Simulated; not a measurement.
**Au on a two-dimensional sheet of SnO: a probe moved over the surface at fixed height**

Aim: map the energy of Au on a two-dimensional sheet of SnO (4 atoms of substrate and one adsorbate in a 1 × 1 cell) over two coordinates, and find its wells, ridges and stiffness.

Program: an electronic-structure code. Level of theory: DFT PBE+D3(BJ), scalar-relativistic, plane waves, PAW. These are calculated values, not measurements.

6 further runs of the same task are left out: 6 set aside as unsound or not needed. Runs told in other sessions of the task aren't counted.

### Step 1. Starting point

The structure is tetragonal, space group P4/nmm (No. 129). The conventional cell has a = 3.836 Å, b = 3.836 Å, c = 4.761 Å, α = 90.00°, β = 90.00°, γ = 90.00°. Around Sn (site symmetry 4mm) lie 4 O at 2.24 Å. O (site symmetry -4m2) has 4 Sn at 2.24 Å in its first shell of neighbours.

As a file:

```xyz
4
Lattice="3.8364 0.0000 0.0000 0.0000 3.8364 0.0000 0.0000 0.0000 4.7605" Properties=species:S:1:pos:R:3 pbc="T T T"
Sn    0.0000    1.9182    1.1580
Sn    1.9182    0.0000    3.6025
O     0.0000    0.0000    0.0000
O     1.9182    1.9182    0.0000
```

It is the result of an earlier relaxation at this level (volume 17.52 Å³/atom; gap on the mesh: none (metal)).

### Step 2. Plan of the scan

Atoms count from 1 in the order of the input.

Au is moved over the surface cell at a fixed height above a rigid substrate; the origin of the map has the adsorbate above Sn4; the height is held at 2.20 Å.

The axes are (1) position of Au5 along the first surface vector, from above Sn4: 8 values from 0.000 to 0.875, periodic; (2) position of Au5 along the second surface vector, from above Sn4: 8 values from 0.000 to 0.875, periodic.

Nothing else is relaxed. Points are written as (first, second).

The two vectors of the plane (Å): (3.820, 0.000, 0.000); (0.000, 3.820, 0.000).

Of the runs on the grid, 8 are shown in the steps below; the others differ only in the two coordinates.

### Step 3. Point (0/8, 0/8) of the map's two axes

The cell repeats along c, and a dipole correction in the vacuum removes the field between the copies.

input.yaml

```yaml
crystal:
  lattice:
    - [3.8201707215, 0.0, 0.0]
    - [0.0, 3.8201707215, 0.0]
    - [0.0, 0.0, 19.3630363687]
  atoms:
    - { symbol: Sn, position: [0.5, 0.0, 0.2065791709] }
    - { symbol: O, position: [0.0, 0.0, 0.2675984327] }
    - { symbol: O, position: [0.5, 0.5, 0.2675984327] }
    - { symbol: Sn, position: [0.0, 0.5, 0.3286176944] }
    - { symbol: Au, position: [0.0, 0.5, 0.4422362385], spin: 1.0 }
basis:
  ecutwfc: 420
kpoints:
  mp_grid: { grid: [7, 7, 1] }
hamiltonian:
  xc: pbe
  pseudopotentials: { kind: paw, paw: { folder: soft_1 } }
  dispersion: d3bj
scf:
  occupations: { method: gaussian, width: 0.05 }
output:
  forces: true
  eigenvalues: true
  populations: true
  write_density: true
  write_potential: true
  elf: true
  volumetric_format: npy
magnetization:
  spin_polarized: true
efield:
  axis: 3
  dipole_correction: true
  ramp_width: 0.04
```

Command:

```bash
> dft run input.yaml --threads 1 --pin off --max-ram 3072MiB --backend cpu --events-out ev --progress --plain --runs-dir out
```

The program printed, shortened:

```text
Warning: RAYON_NUM_THREADS=1 ignored (pool sized by the plan → 1); use --threads N
[...]
Pseudopotentials: kind: paw
Pseudopotential: Sn, paw, valence charge 14, recommended cutoff 420 eV (normal), <dir>
Pseudopotential: O, paw, valence charge 6, recommended cutoff 420 eV (normal), <dir>
Pseudopotential: Au, paw, valence charge 19, recommended cutoff 420 eV (normal), <dir>
Functional definition: PBE
[...]
Crystal: 5 atoms, lattice volume = 282.578 Å³
Basis set: ecut = 420 eV, 5545 PW (Γ), exchange–correlation on 54×54×270 points (8 copies of the dense FFT grid, shifted against one another)
Bands: 36, of which v1, the nominal top of the filled ones, is band 30 counted from 1 (29 counted from 0)
Symmetry: 8 space group operations
k-points: 10 of 49
[...]
Starting moments: Σ|m| = 1 μB on 1 of 5 sites
[...]
SCF iter   1: F=—  HF=-26336.902888 eV  |F-HF|=—  |Δ(HF+E_count)|=         —  Δρ=4.12e-2 (↑4.12e-2 ↓3.66e-2)  dr2=1.95e1  dr2_m=5.07e-1  M=0.066 μB ∫|m|=0.122 μB  β_m=0.30  ethr=3.10e-3  p=-0.000 e·Å  D=-3.58e-6 V/Å  ΔV_dip=0.00 eV  dr2_dipole=2.19e-1  V_vac-E_F(+/−)=4.43/4.43 eV  [...]
spin=Collinear: Resta preconditioning applied to the charge; magnetization (m = ρ↑ − ρ↓) channel mixes plain (no charge-response kernel on spin).
[...]
spin=Collinear: LDOS preconditioning applied to the charge; magnetization (m = ρ↑ − ρ↓) channel mixes plain (no charge-response kernel on spin).
[...]
spin-set hold released at iteration 7 (site moments contracting): the magnetisation degrees of freedom join the quasi-Newton model from the next iteration; the mixer history was flushed
[...]
density mixer auto → msr1: a metal under ldos (density of states about μ 0.49 of a free-electron gas's, 48 screened modes)
[...]
WARN: the starting moments were not kept: the SCF closed with an absolute magnetisation of 7.5e-6 μB, where they sum to 1 μB in size (1 site). That is at most 0.1 of that sum. Measured as dr2_m measures the in/out step, that magnetisation stands 4.4e-12 eV from none, at or under the [...]
WARN: The output density's exchange-correlation potential varies sharply where the density is thin. Do not read a vacuum level from v_tot or v_xc, or from such a field of the output density. On a cell that repeats whose density bears no net charge and no dipole along the vacuum's axis use [...]
SCF converged after 16 iterations
Magnetization: -0.0000 μB (29.5000 up, 29.5000 down)
Absolute magnetization: 0.0000 μB (∫|ρ↑−ρ↓|, with the PAW one-centre terms)
Spin contamination: 0.0000 ħ² per cell (⟨S²⟩ above its minimum at these occupations)
Per-site moments (μB) at R_I (Å): [(9.621265436205878e-9, 0.9264653860775078), (-2.096728643772209e-7, 0.9264653856573304), (-2.0967286431943903e-7, 0.9264653856573304), (-2.8384736644507056e-8, 0.9075000006464062), (-3.8444857281028213e-7, 0.9075000006464062)]
Free energy (F): -26332.729665 eV
[...]
E sigma→0 (E₀):  -26332.728988 eV
Entropy (-TS):   -0.001354 eV (-0.271 meV/atom)
Fermi energy:    1.395794 eV
Dipole field:    D = -0.068443 V/Å  (p = -0.106882 e·Å, saw-weighted, corrected)
Work function:   Φ+ = 4.4679 eV   Φ− = 3.1427 eV
Levels:          The Fermi level and band energies are counted from a zero that moves with the ramp; work functions are not
[...]
--- Forces (eV/Å), atoms counted from 1 ---
  atom   1  Sn     0.00000000     0.00000000     0.00380003
  atom   2  O      0.00000000     0.00000000     0.31716518
  atom   3  O      0.00000000     0.00000000     0.31716518
  atom   4  Sn    -0.00000000     0.00000000    -8.17483340
  atom   5  Au    -0.00000000     0.00000000     7.53671441
[...]
--- Band table (eV; the first three rows and the last of 20) ---
[...]
--- Löwdin populations: 5 sites ---
  site symbol       q [e]    m [muB]
     0     Sn     13.1665     0.0000
     1      O      6.7670    -0.0000
     2      O      6.7670    -0.0000
     3     Sn     13.1183    -0.0000
     4     Au     18.9350    -0.0000
  spilling = 0.004174 (of n_electrons = 59.000000)
```

Run time: 38 s. Hardware: 1 thread of AMD EPYC 7R43 (Zen 3), shared host; peak memory 0.56 GiB.

Read from this run: work function 4.47 eV (top face), 3.14 eV (bottom face); dipole along +c -0.107 e·Å per cell.

By site:

```tsv
atom	Löwdin electrons
Sn1	13.17
O2	6.77
O3	6.77
Sn4	13.12
Au5	18.93
```

The Löwdin counts miss 0.25 of the 59 electrons, which the atomic orbitals do not span, so they are no charges.

Density in a lattice plane of the grid's cell (edges 3.82 and 19.36 Å, at 0.500 of the third edge), which holds O and Sn and Au.

Ten even steps from ' ' (0.00 e/Å³) to '@' (14.22 e/Å³):
```
            
            
            
            
            
            
            
            
            
            
@@--      --
..          
++..      ..
--    ..    
      --    
            
            
            
            
            
```
Columns run along the first of these edges and rows up along the second, over one cell in 6 and 20 even steps from the bottom left corner. Atoms in the plane (fractional): O at (0.50, 0.27), Sn at (0.00, 0.33), Au at (0.00, 0.44).

ELF in the same plane.

Values, 12 rows by 6 columns:
```
0.00 0.00 0.00 0.00 0.00 0.00
0.00 0.00 0.00 0.00 0.00 0.00
0.00 0.00 0.00 0.00 0.00 0.00
0.00 0.00 0.00 0.00 0.00 0.00
0.18 0.14 0.06 0.02 0.06 0.14
0.30 0.25 0.18 0.08 0.18 0.25
0.56 0.45 0.32 0.07 0.32 0.45
0.00 0.15 0.19 0.21 0.19 0.15
0.10 0.16 0.76 0.65 0.76 0.16
0.00 0.01 0.04 0.05 0.04 0.01
0.00 0.00 0.01 0.01 0.01 0.00
0.00 0.00 0.00 0.00 0.00 0.00
```
Columns run along the first of these edges and rows up along the second, over one cell in 6 and 12 even steps from the bottom left corner. Atoms in the plane (fractional): O at (0.50, 0.27), Sn at (0.00, 0.33), Au at (0.00, 0.44).

Both are smooth fields of the valence electrons: close to the nuclei they are not physical.

The highest ELF values outside the cores: 0.95 outside the outer layer, 2.0 Å from Sn; 0.83 in the shell around O, 0.6 Å from O.

### Step 4. Grid point (0/8, 2/8) of the map's two axes

Edit input.yaml of step 3 so:

```diff
@@ -10,3 +10,3 @@
     - { symbol: Sn, position: [0.0, 0.5, 0.3286176944] }
-    - { symbol: Au, position: [0.0, 0.5, 0.4422362385], spin: 1.0 }
+    - { symbol: Au, position: [0.0, 0.75, 0.4422362385], spin: 1.0 }
 basis:
@@ -25,6 +25,2 @@
   populations: true
-  write_density: true
-  write_potential: true
-  elf: true
-  volumetric_format: npy
 magnetization:
```

Command:

```bash
> dft run input.yaml --threads 1 --pin off --max-ram 3072MiB --backend cpu --events-out ev --progress --plain --runs-dir out
```

The program printed, shortened:

```text
[...]
WARN: the starting moments were not kept: the SCF closed with an absolute magnetisation of 3.9e-5 μB, where they sum to 1 μB in size (1 site). That is at most 0.1 of that sum. Measured as dr2_m measures the in/out step, that magnetisation stands 1.5e-10 eV from none, at or under the [...]
SCF converged after 23 iterations
Magnetization: 0.0000 μB (29.5000 up, 29.5000 down)
Absolute magnetization: 0.0000 μB (∫|ρ↑−ρ↓|, with the PAW one-centre terms)
Spin contamination: 0.0000 ħ² per cell (⟨S²⟩ above its minimum at these occupations)
Per-site moments (μB) at R_I (Å): [(6.512168611167959e-8, 0.9264653860775078), (4.0448347589128956e-6, 0.9264653856573304), (3.6618058120533107e-6, 0.9264653856573304), (3.416120100159669e-6, 0.9264653856573304), (4.949133896642026e-6, 0.9893214222105084)]
Free energy (F): -26333.719364 eV
[...]
E sigma→0 (E₀):  -26333.717553 eV
Entropy (-TS):   -0.003622 eV (-0.724 meV/atom)
Fermi energy:    1.023834 eV
Dipole field:    D = -0.053570 V/Å  (p = -0.083656 e·Å, saw-weighted, corrected)
Work function:   Φ+ = 4.5964 eV   Φ− = 3.5592 eV
Levels:          The Fermi level and band energies are counted from a zero that moves with the ramp; work functions are not
[...]
--- Forces (eV/Å), atoms counted from 1 ---
  atom   1  Sn     0.00000000    -0.00586029     0.05050514
  atom   2  O      0.00000000    -0.15566174    -0.04764744
  atom   3  O      0.00000000     0.04061317     0.38496172
  atom   4  Sn     0.00000000    -1.07525838    -2.37372066
  atom   5  Au     0.00000000     1.19617500     1.98589370
[...]
--- Band table (eV; the first three rows and the last of 32) ---
[...]
--- Löwdin populations: 5 sites ---
  site symbol       q [e]    m [muB]
     0     Sn     13.1662     0.0000
     1      O      6.7671     0.0000
     2      O      6.7572     0.0000
     3     Sn     13.1426     0.0000
     4     Au     18.9588     0.0000
  spilling = 0.003527 (of n_electrons = 59.000000)
```

Run time: 66 s. Hardware: 1 thread of AMD EPYC 7R43 (Zen 3), shared host; peak memory 0.64 GiB.

Read from this run: work function 4.60 eV (top face), 3.56 eV (bottom face); dipole along +c -0.084 e·Å per cell.

### Step 5. Grid point (0/8, 1/8) of the map's two axes

Edit input.yaml of step 4 so:

```diff
@@ -10,3 +10,3 @@
     - { symbol: Sn, position: [0.0, 0.5, 0.3286176944] }
-    - { symbol: Au, position: [0.0, 0.75, 0.4422362385], spin: 1.0 }
+    - { symbol: Au, position: [0.0, 0.625, 0.4422362385], spin: 1.0 }
 basis:
```

Command:

```bash
> dft run input.yaml --threads 1 --pin off --max-ram 3072MiB --backend cpu --events-out ev --progress --plain --runs-dir out
```

The program printed, shortened:

```text
[...]
SCF converged after 21 iterations
Magnetization: 0.0678 μB (29.5339 up, 29.4661 down)
Absolute magnetization: 0.0716 μB (∫|ρ↑−ρ↓|, with the PAW one-centre terms)
Spin contamination: 0.0000 ħ² per cell (⟨S²⟩ above its minimum at these occupations)
Per-site moments (μB) at R_I (Å): [(0.00018593979344415381, 0.9264653860775078), (0.006626531407197405, 0.9264653856573304), (0.0049376497269123755, 0.9264653856573304), (0.005220503705451706, 0.9264653856573304), (0.0066575190030052625, 0.9286314702243708)]
Free energy (F): -26333.082155 eV
[...]
E sigma→0 (E₀):  -26333.080113 eV
Entropy (-TS):   -0.004085 eV (-0.817 meV/atom)
Fermi energy:    1.189185 eV
Dipole field:    D = -0.063073 V/Å  (p = -0.098497 e·Å, saw-weighted, corrected)
Work function:   Φ+ = 4.5917 eV   Φ− = 3.3705 eV
Levels:          The Fermi level and band energies are counted from a zero that moves with the ramp; work functions are not
[...]
--- Forces (eV/Å), atoms counted from 1 ---
  atom   1  Sn     0.00000000     0.00092636     0.01503688
  atom   2  O      0.00000000    -0.13384664     0.19236362
  atom   3  O      0.00000000     0.02498256     0.36640511
  atom   4  Sn     0.00000000    -1.18909822    -6.17109261
  atom   5  Au     0.00000000     1.29703606     5.59729178
[...]
--- Band table (eV; the first three rows and the last of 32) ---
[...]
--- Löwdin populations: 5 sites ---
  site symbol       q [e]    m [muB]
     0     Sn     13.1671     0.0012
     1      O      6.7689     0.0068
     2      O      6.7622     0.0047
     3     Sn     13.1247     0.0218
     4     Au     18.9459     0.0282
  spilling = 0.003919 (of n_electrons = 59.000000)
```

Wall time 71 s (1 thread of AMD EPYC 7R43 (Zen 3), shared host); peak memory 0.65 GiB.

From the log: work function 4.59 eV (top face), 3.37 eV (bottom face); dipole along +c -0.098 e·Å per cell.

### Step 6. The run at (0/8, 3/8) of the map's two axes

Edit input.yaml of step 5 so:

```diff
@@ -10,3 +10,3 @@
     - { symbol: Sn, position: [0.0, 0.5, 0.3286176944] }
-    - { symbol: Au, position: [0.0, 0.625, 0.4422362385], spin: 1.0 }
+    - { symbol: Au, position: [0.0, 0.875, 0.4422362385], spin: 1.0 }
 basis:
@@ -25,2 +25,6 @@
   populations: true
+  write_density: true
+  write_potential: true
+  elf: true
+  volumetric_format: npy
 magnetization:
```

Command:

```bash
> dft run input.yaml --threads 1 --pin off --max-ram 3072MiB --backend cpu --events-out ev --progress --plain --runs-dir out
```

The program printed, shortened:

```text
[...]
WARN: the starting moments were not kept: the SCF closed with an absolute magnetisation of 4.0e-5 μB, where they sum to 1 μB in size (1 site). That is at most 0.1 of that sum. Measured as dr2_m measures the in/out step, that magnetisation stands 1.6e-10 eV from none, at or under the [...]
WARN: The output density's exchange-correlation potential varies sharply where the density is thin. Do not read a vacuum level from v_tot or v_xc, or from such a field of the output density. On a cell that repeats whose density bears no net charge and no dipole along the vacuum's axis use [...]
SCF converged after 18 iterations
Magnetization: 0.0000 μB (29.5000 up, 29.5000 down)
Absolute magnetization: 0.0000 μB (∫|ρ↑−ρ↓|, with the PAW one-centre terms)
Spin contamination: 0.0000 ħ² per cell (⟨S²⟩ above its minimum at these occupations)
Per-site moments (μB) at R_I (Å): [(8.76297955274355e-8, 0.9264653860775078), (3.952100737923869e-6, 0.9264653856573304), (1.976154005721866e-6, 0.9264653856573304), (3.2719010393806736e-6, 0.9264653856573304), (1.0132884427838151e-5, 1.082939360275481)]
Free energy (F): -26334.107127 eV
[...]
E sigma→0 (E₀):  -26334.105234 eV
Entropy (-TS):   -0.003787 eV (-0.757 meV/atom)
Fermi energy:    0.826422 eV
Dipole field:    D = -0.049881 V/Å  (p = -0.077895 e·Å, saw-weighted, corrected)
Work function:   Φ+ = 4.7260 eV   Φ− = 3.7603 eV
Levels:          The Fermi level and band energies are counted from a zero that moves with the ramp; work functions are not
[...]
--- Forces (eV/Å), atoms counted from 1 ---
  atom   1  Sn     0.00000000    -0.01154942     0.05287647
  atom   2  O      0.00000000    -0.08656526    -0.25065793
  atom   3  O      0.00000000     0.02945507     0.43460152
  atom   4  Sn     0.00000000    -0.42091051     0.10079292
  atom   5  Au     0.00000000     0.48956934    -0.33760651
[...]
--- Band table (eV; the first three rows and the last of 32) ---
[...]
--- Löwdin populations: 5 sites ---
  site symbol       q [e]    m [muB]
     0     Sn     13.1658     0.0000
     1      O      6.7644     0.0000
     2      O      6.7537     0.0000
     3     Sn     13.1549     0.0000
     4     Au     18.9756     0.0000
  spilling = 0.003144 (of n_electrons = 59.000000)
```

It took 64 s on 1 thread of AMD EPYC 7R43 (Zen 3), shared host; peak memory 0.64 GiB.

This gives work function 4.73 eV (top face), 3.76 eV (bottom face); dipole along +c -0.078 e·Å per cell.

By site:

```tsv
atom	Löwdin electrons
Sn1	13.17
O2	6.76
O3	6.75
Sn4	13.16
Au5	18.98
```

The Löwdin counts miss 0.19 of the 59 electrons, which the atomic orbitals do not span, so they are no charges.

Density in a lattice plane of the grid's cell (edges 3.82 and 19.36 Å, at 0.000 of the third edge), which holds O and Sn and Au.

Values in e/Å³, 12 rows by 6 columns:
```
 0.00  0.00  0.00  0.00  0.00  0.00
 0.00  0.00  0.00  0.00  0.00  0.00
 0.00  0.00  0.00  0.00  0.00  0.00
 0.00  0.00  0.00  0.00  0.00  0.00
 0.00  0.00  0.00  0.00  0.00  0.00
 0.30  0.08  0.02  0.04  0.17  0.45
 4.03  0.36  0.10  0.18  1.26  6.94
 0.14  0.22  3.14 12.11  3.14  0.22
 5.22  1.09  0.12  0.07  0.12  1.09
 0.04  0.03  0.01  0.01  0.01  0.03
 0.00  0.00  0.00  0.00  0.00  0.00
 0.00  0.00  0.00  0.00  0.00  0.00
```
Columns run along the first of these edges and rows up along the second, over one cell in 6 and 12 even steps from the bottom left corner. Atoms in the plane (fractional): O at (0.00, 0.27), Sn at (0.50, 0.33), Au at (0.88, 0.44).

ELF in the same plane.

Ten even steps from '0' (0.00) to '9' (0.80):
```
000000
000000
000000
000000
000000
000000
000000
000000
100001
320133
641259
534445
133023
972027
891029
210001
000000
000000
000000
000000
```
Columns run along the first of these edges and rows up along the second, over one cell in 6 and 20 even steps from the bottom left corner. Atoms in the plane (fractional): O at (0.00, 0.27), Sn at (0.50, 0.33), Au at (0.88, 0.44).

Both are smooth fields of the valence electrons: close to the nuclei they are not physical.

Maxima of ELF outside the ion cores: 0.95 outside the outer layer, 2.0 Å from Sn; 0.84 in the shell around O, 0.6 Å from O.

### Step 7. Grid point (1/8, 2/8) of the map's two axes

Edit input.yaml of step 6 so:

```diff
@@ -10,3 +10,3 @@
     - { symbol: Sn, position: [0.0, 0.5, 0.3286176944] }
-    - { symbol: Au, position: [0.0, 0.875, 0.4422362385], spin: 1.0 }
+    - { symbol: Au, position: [0.125, 0.75, 0.4422362385], spin: 1.0 }
 basis:
@@ -25,6 +25,2 @@
   populations: true
-  write_density: true
-  write_potential: true
-  elf: true
-  volumetric_format: npy
 magnetization:
```

Command:

```bash
> dft run input.yaml --threads 1 --pin off --max-ram 3072MiB --backend cpu --events-out ev --progress --plain --runs-dir out
```

The program printed, shortened:

```text
Warning: RAYON_NUM_THREADS=1 ignored (pool sized by the plan → 1); use --threads N
[...]
[... 5 set-up lines as earlier in the session ...]
[...]
Crystal: 5 atoms, lattice volume = 282.578 Å³
Basis set: ecut = 420 eV, 5545 PW (Γ), exchange–correlation on 54×54×270 points (8 copies of the dense FFT grid, shifted against one another)
Bands: 36, of which v1, the nominal top of the filled ones, is band 30 counted from 1 (29 counted from 0)
Symmetry: 1 space group operations
k-points: 25 of 49 (time reversal used)
[...]
Starting moments: Σ|m| = 1 μB on 1 of 5 sites
[...]
WARN: the starting moments were not kept: the SCF closed with an absolute magnetisation of 3.6e-4 μB, where they sum to 1 μB in size (1 site). That is at most 0.1 of that sum. Measured as dr2_m measures the in/out step, that magnetisation stands 1.2e-8 eV from none, at or under the [...]
Free energy (F): -26333.784364 eV
[...]
E sigma→0 (E₀):  -26333.782072 eV
Entropy (-TS):   -0.004584 eV (-0.917 meV/atom)
Fermi energy:    0.962363 eV
Dipole field:    D = -0.054853 V/Å  (p = -0.085660 e·Å, saw-weighted, corrected)
Work function:   Φ+ = 4.6727 eV   Φ− = 3.6107 eV
Levels:          The Fermi level and band energies are counted from a zero that moves with the ramp; work functions are not
[...]
--- Forces (eV/Å), atoms counted from 1 ---
  atom   1  Sn     0.01984452    -0.00446707     0.05887728
  atom   2  O     -0.04572872    -0.15609105    -0.02174280
  atom   3  O     -0.01318882     0.03239208     0.32648194
  atom   4  Sn    -0.17591914    -0.77743573    -1.72624217
  atom   5  Au     0.21498840     0.90560606     1.36263596
[...]
--- Band table (eV; the first three rows and the last of 50) ---
[...]
--- Löwdin populations: 5 sites ---
  site symbol       q [e]    m [muB]
     0     Sn     13.1662     0.0000
     1      O      6.7663     0.0000
     2      O      6.7563     0.0000
     3     Sn     13.1448     0.0001
     4     Au     18.9628     0.0002
  spilling = 0.003450 (of n_electrons = 59.000000)
```

Run time: 1.8 min. Hardware: 1 thread of AMD EPYC 7R43 (Zen 3), shared host; peak memory 0.74 GiB.

From the log: work function 4.67 eV (top face), 3.61 eV (bottom face); dipole along +c -0.086 e·Å per cell.

(Part 1 of 2 ends here.)
